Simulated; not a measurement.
# C2H3BClF: a spread of methods and bases, part 2 of 2

Gaussian basis; the settings change from run to run.

## (7) BHLYP/cc-pVDZ

Set apart from the defaults: charge +1, multiplicity 2, atoms shaken by 0.03 Å, the search for lower states set to light.

Contents of in.yaml:

```yaml
crystal:
  periodic: [false, false, false]
  atoms:
    - {symbol: F, position_ang: [-1.055860, -0.205713, 1.672540]}
    - {symbol: C, position_ang: [-0.258186, 0.364700, 0.713706]}
    - {symbol: B, position_ang: [1.034878, -0.327828, 0.152673]}
    - {symbol: C, position_ang: [-0.269878, -0.185746, -0.691351]}
    - {symbol: Cl, position_ang: [-0.706090, 0.748534, -2.141734]}
    - {symbol: H, position_ang: [-0.172690, 1.383638, 0.871567]}
    - {symbol: H, position_ang: [2.194160, -0.670087, 0.230393]}
    - {symbol: H, position_ang: [-0.628809, -1.241681, -0.725697]}
basis:
  gaussian: {orbitals: cc-pVDZ}
total_charge: 1
magnetization: {spin_polarized: true, initial_magnetization: 1}
hamiltonian: {xc: {name: BHLYP}}
scf: {lower_state_search: light}
output: {forces: true}
```

Started as:

```sh
dft run in.yaml --threads 2 --pin off --events-out ev --progress --plain --max-ram 4352MiB
```

Standard output (excerpt; [...] marks lines left out):

```text
Functional definition: BHLYP
  name "BHLYP"
  cite "Becke, J. Chem. Phys. 98, 1372 (1993) doi:10.1063/1.464304"
  cite "Becke, Phys. Rev. A 38, 3098 (1988) doi:10.1103/PhysRevA.38.3098"
  cite "Lee, Yang & Parr, Phys. Rev. B 37, 785 (1988) doi:10.1103/PhysRevB.37.785"
[...]
846 factors; integrals over basis functions are off by at most 1.2e-3 eV
[...]
mean field -18023.73525933 eV, -662.3600538538 hartree, gradient 2.3e-6 eV, S^2 0.758920; 2 other end points of the search recorded, 0 dependent functions left out
[...]
reference -18023.73540410 eV, -662.3600591742 hartree; 23, 22 occupied and 66, 67 virtual orbitals, 846 factors
Total energy: -18023.73540410 eV, -662.3600591742 hartree
Atom 0 at    -1.055860    -0.205713     1.672540 Å, force     1.583974     0.258872    -1.389231 eV/Å
Atom 1 at    -0.258186     0.364700     0.713706 Å, force    -3.477563    -2.836600    -0.967076 eV/Å
Atom 2 at     1.034878    -0.327828     0.152673 Å, force     3.987619    -0.812261     0.354222 eV/Å
Atom 3 at    -0.269878    -0.185746    -0.691351 Å, force    -3.276956     1.473570     0.485336 eV/Å
Atom 4 at    -0.706090     0.748534    -2.141734 Å, force     1.097277    -0.938699     1.480549 eV/Å
Atom 5 at    -0.172690     1.383638     0.871567 Å, force     0.631687     2.447258     0.184375 eV/Å
Atom 6 at     2.194160    -0.670087     0.230393 Å, force    -0.893007     0.129571    -0.064992 eV/Å
Atom 7 at    -0.628809    -1.241681    -0.725697 Å, force     0.346969     0.278290    -0.083182 eV/Å
Dipole moment:     0.714089    -0.191785     0.061523 e Å
```

Run time: 7.5 s. Hardware: 2 threads of Arm Neoverse V2, shared host.

Largest force 4.591 eV/Å, ⟨S²⟩ 0.759.

## (8) LC-wPBE/cc-pVTZ-DK

Options: density fitting with cc-pVTZ-jkfit.

Contents of in.yaml:

```yaml
crystal:
  periodic: [false, false, false]
  atoms:
    - {symbol: F, position_ang: [-1.107230, -0.172497, 1.646347]}
    - {symbol: C, position_ang: [-0.245070, 0.318147, 0.709021]}
    - {symbol: B, position_ang: [1.043113, -0.301889, 0.132864]}
    - {symbol: C, position_ang: [-0.248438, -0.175256, -0.692008]}
    - {symbol: Cl, position_ang: [-0.737164, 0.767973, -2.083394]}
    - {symbol: H, position_ang: [-0.154984, 1.406974, 0.777561]}
    - {symbol: H, position_ang: [2.155280, -0.692248, 0.219464]}
    - {symbol: H, position_ang: [-0.613206, -1.208302, -0.765554]}
basis:
  gaussian: {orbitals: cc-pVTZ-DK, fitting: {mean_field: cc-pVTZ-jkfit}}
hamiltonian: {xc: {name: LC-wPBE}}
output: {forces: true}
```

Launched as before.

Standard output (excerpt; [...] marks lines left out):

```text
Functional definition: LC-wPBE
  name "LC-wPBE"
  cite "Vydrov & Scuseria, J. Chem. Phys. 125, 234109 (2006) doi:10.1063/1.2409292"
  cite "Heyd & Scuseria, J. Chem. Phys. 120, 7274 (2004) doi:10.1063/1.1668634"
  cite "Ernzerhof & Perdew, J. Chem. Phys. 109, 3313 (1998) doi:10.1063/1.476928"
  cite "Perdew, Burke & Ernzerhof, Phys. Rev. Lett. 77, 3865 (1996) doi:10.1103/PhysRevLett.77.3865"
  parent pbe
[...]
527 factors; integrals over basis functions are off by at most 8.3e-1 eV
527 factors; integrals over basis functions are off by at most 2.4e-5 eV
[...]
mean field -18074.03870007 eV, -664.2086712040 hartree, gradient 1.7e-5 eV, S^2 0.000000; 0 other end points of the search recorded, 0 dependent functions left out
[...]
reference -18074.03870007 eV, -664.2086712042 hartree; 23, 23 occupied and 173, 173 virtual orbitals, 527 factors
Total energy: -18074.03870007 eV, -664.2086712042 hartree
Relativity: scalar
Atom 0 at    -1.107230    -0.172497     1.646347 Å, force    -0.010540    -0.059803     0.013495 eV/Å
Atom 1 at    -0.245070     0.318147     0.709021 Å, force     0.137495     0.111027    -0.098163 eV/Å
Atom 2 at     1.043113    -0.301889     0.132864 Å, force    -0.136795     0.050329    -0.020826 eV/Å
Atom 3 at    -0.248438    -0.175256    -0.692008 Å, force    -0.011312    -0.105284    -0.066869 eV/Å
Atom 4 at    -0.737164     0.767973    -2.083394 Å, force     0.087195    -0.067528     0.167523 eV/Å
Atom 5 at    -0.154984     1.406974     0.777561 Å, force    -0.015562    -0.091769    -0.027496 eV/Å
Atom 6 at     2.155280    -0.692248     0.219464 Å, force    -0.068653     0.028098    -0.006465 eV/Å
Atom 7 at    -0.613206    -1.208302    -0.765554 Å, force     0.018171     0.134930     0.038800 eV/Å
Dipole moment:     0.339705    -0.089533     0.035488 e Å
```

Run time: 2.9 s. Hardware: 2 threads of Arm Neoverse V2, shared host; peak memory 0.37 GiB.

Largest force 0.202 eV/Å, dipole 1.70 D.

## (9) B3LYP/def2-TZVPP

Options: charge +1, multiplicity 2, density fitting with cc-pVTZ-jkfit, D4 dispersion, the search for lower states set to off.

Changes to in.yaml since step 8:

```diff
@@ -12,4 +12,6 @@
 basis:
-  gaussian: {orbitals: cc-pVTZ-DK, fitting: {mean_field: cc-pVTZ-jkfit}}
-hamiltonian: {xc: {name: LC-wPBE}}
-output: {forces: true}
+  gaussian: {orbitals: def2-TZVPP, fitting: {mean_field: cc-pVTZ-jkfit}}
+total_charge: 1
+magnetization: {spin_polarized: true, initial_magnetization: 1}
+hamiltonian: {xc: {name: B3LYP}, dispersion: d4}
+scf: {lower_state_search: off}
```

Same command.

Standard output (excerpt; [...] marks lines left out):

```text
Functional definition: B3LYP
  name "B3LYP"
  cite "Stephens, Devlin, Chabalowski & Frisch, J. Phys. Chem. 98, 11623 (1994) doi:10.1021/j100096a001"
  cite "Becke, Phys. Rev. A 38, 3098 (1988) doi:10.1103/PhysRevA.38.3098"
  cite "Lee, Yang & Parr, Phys. Rev. B 37, 785 (1988) doi:10.1103/PhysRevB.37.785"
  cite "Vosko, Wilk & Nusair, Can. J. Phys. 58, 1200 (1980) doi:10.1139/p80-159"
[...]
527 factors; integrals over basis functions are off by at most 1.4e0 eV
[...]
mean field -18029.42614996 eV, -662.5691902270 hartree, gradient 9.2e-6 eV, S^2 0.754278; 0 other end points of the search recorded, 0 dependent functions left out
reference -18029.42638976 eV, -662.5691990394 hartree; 23, 22 occupied and 185, 186 virtual orbitals, 527 factors
Total energy: -18029.64358739 eV, -662.5771809053 hartree
Checks for a lower state left out: stability, starts, cluster_reference, orbital_swaps, neighbouring_geometries, increment
```

Run time: 3.5 s. Hardware: 2 threads of Arm Neoverse V2, shared host; peak memory 0.33 GiB.

⟨S²⟩ 0.754.

## (10) HSE06/STO-3G

This run has high accuracy.

Changes to in.yaml since step 9:

```diff
@@ -12,6 +12,4 @@
 basis:
-  gaussian: {orbitals: def2-TZVPP, fitting: {mean_field: cc-pVTZ-jkfit}}
-total_charge: 1
-magnetization: {spin_polarized: true, initial_magnetization: 1}
-hamiltonian: {xc: {name: B3LYP}, dispersion: d4}
-scf: {lower_state_search: off}
+  gaussian: {orbitals: STO-3G}
+hamiltonian: {xc: {name: HSE06}}
+accuracy: high
```

Launched as before.

Standard output (excerpt; [...] marks lines left out):

```text
Functional definition: HSE06
  name "HSE06"
  cite "Heyd, Scuseria & Ernzerhof, J. Chem. Phys. 118, 8207 (2003) doi:10.1063/1.1564060"
  cite "Krukau, Vydrov, Izmaylov & Scuseria, J. Chem. Phys. 125, 224106 (2006) doi:10.1063/1.2404663"
  cite "Heyd & Scuseria, J. Chem. Phys. 120, 7274 (2004) doi:10.1063/1.1668634"
  cite "Ernzerhof & Perdew, J. Chem. Phys. 109, 3313 (1998) doi:10.1063/1.476928"
  cite "Perdew, Burke & Ernzerhof, Phys. Rev. Lett. 77, 3865 (1996) doi:10.1103/PhysRevLett.77.3865"
  parent pbe
[...]
  # The whole range is PBE's own exchange, as in plane waves. The composition of these papers is wPBEh.
[...]
660 factors; integrals over basis functions are off by at most 3.9e-8 eV
76 factors; integrals over basis functions are off by at most 1.1e-9 eV
[...]
mean field -17816.70834245 eV, -654.7519549865 hartree, gradient 3.1e-8 eV, S^2 0.000000; 0 other end points of the search recorded, 0 dependent functions left out
reference -17816.70834444 eV, -654.7519550594 hartree; 23, 23 occupied and 9, 9 virtual orbitals, 660 factors
Total energy: -17816.70834444 eV, -654.7519550594 hartree
```

Run time: 1.3 s. Hardware: 2 threads of Arm Neoverse V2, shared host.

## (11) All runs side by side

| level | charge | multiplicity | geometry | functions | energy (eV) | time |
| --- | --- | --- | --- | --- | --- | --- |
| CAM-B3LYP/def2-mTZVPP | 0 | 3 | shaken | 123 | -18032.989 | 7 s |
| r2SCAN0/def2-TZVPD | 0 | 1 | relaxed, point charge | 224 | -18035.237 | 18 s |
| B97M-V/aug-cc-pVDZ | 0 | 1 | relaxed | 146 | -18033.369 | 17 s |
| CAM-B3LYP/def2-TZVP | 0 | 1 | relaxed, point charge | 179 | -18036.950 | 12 s |
| B2PLYP/aug-cc-pVDZ | 0 | 1 | scaled | 146 | -18027.904 | 11 s |
| BHLYP/cc-pVDZ | 1 | 2 | shaken | 89 | -18023.735 | 7.5 s |
| LC-wPBE/cc-pVTZ-DK | 0 | 1 | relaxed | 196 | -18074.039 | 2.9 s |
| B3LYP/def2-TZVPP | 1 | 2 | relaxed | 208 | -18029.644 | 3.5 s |
| HSE06/STO-3G | 0 | 1 | relaxed | 32 | -17816.708 | 1.3 s |

## (12) Results

This closing draws on all 2 parts.

| quantity | value |
| --- | --- |
| runs | 9 |
| quickest | HSE06/STO-3G, 1.3 s |
| slowest | r2SCAN0/def2-TZVPD, 18 s |
| spread of total energies, same state and geometry | 257.3 eV |
| dipole, same state and geometry | 1.61 to 1.70 D |

In words: Run time spans a factor of 13, from HSE06/STO-3G to r2SCAN0/def2-TZVPD. The jobs differ in tasks and options as well as level. Total energies at one charge and spin differ by 257 eV between levels, so only differences within one level mean anything. Some of these runs are scalar-relativistic and others not, which shifts the totals of all-electron atoms past neon by eV; core potentials, where a basis has them, take the core out of the total altogether. At the PBE0-D4/def2-TZVP geometry and in the same state, runs without warnings or point charges leave forces up to 0.59 eV/Å (B97M-V/aug-cc-pVDZ), against 1.5 eV/Å where the atoms were moved.
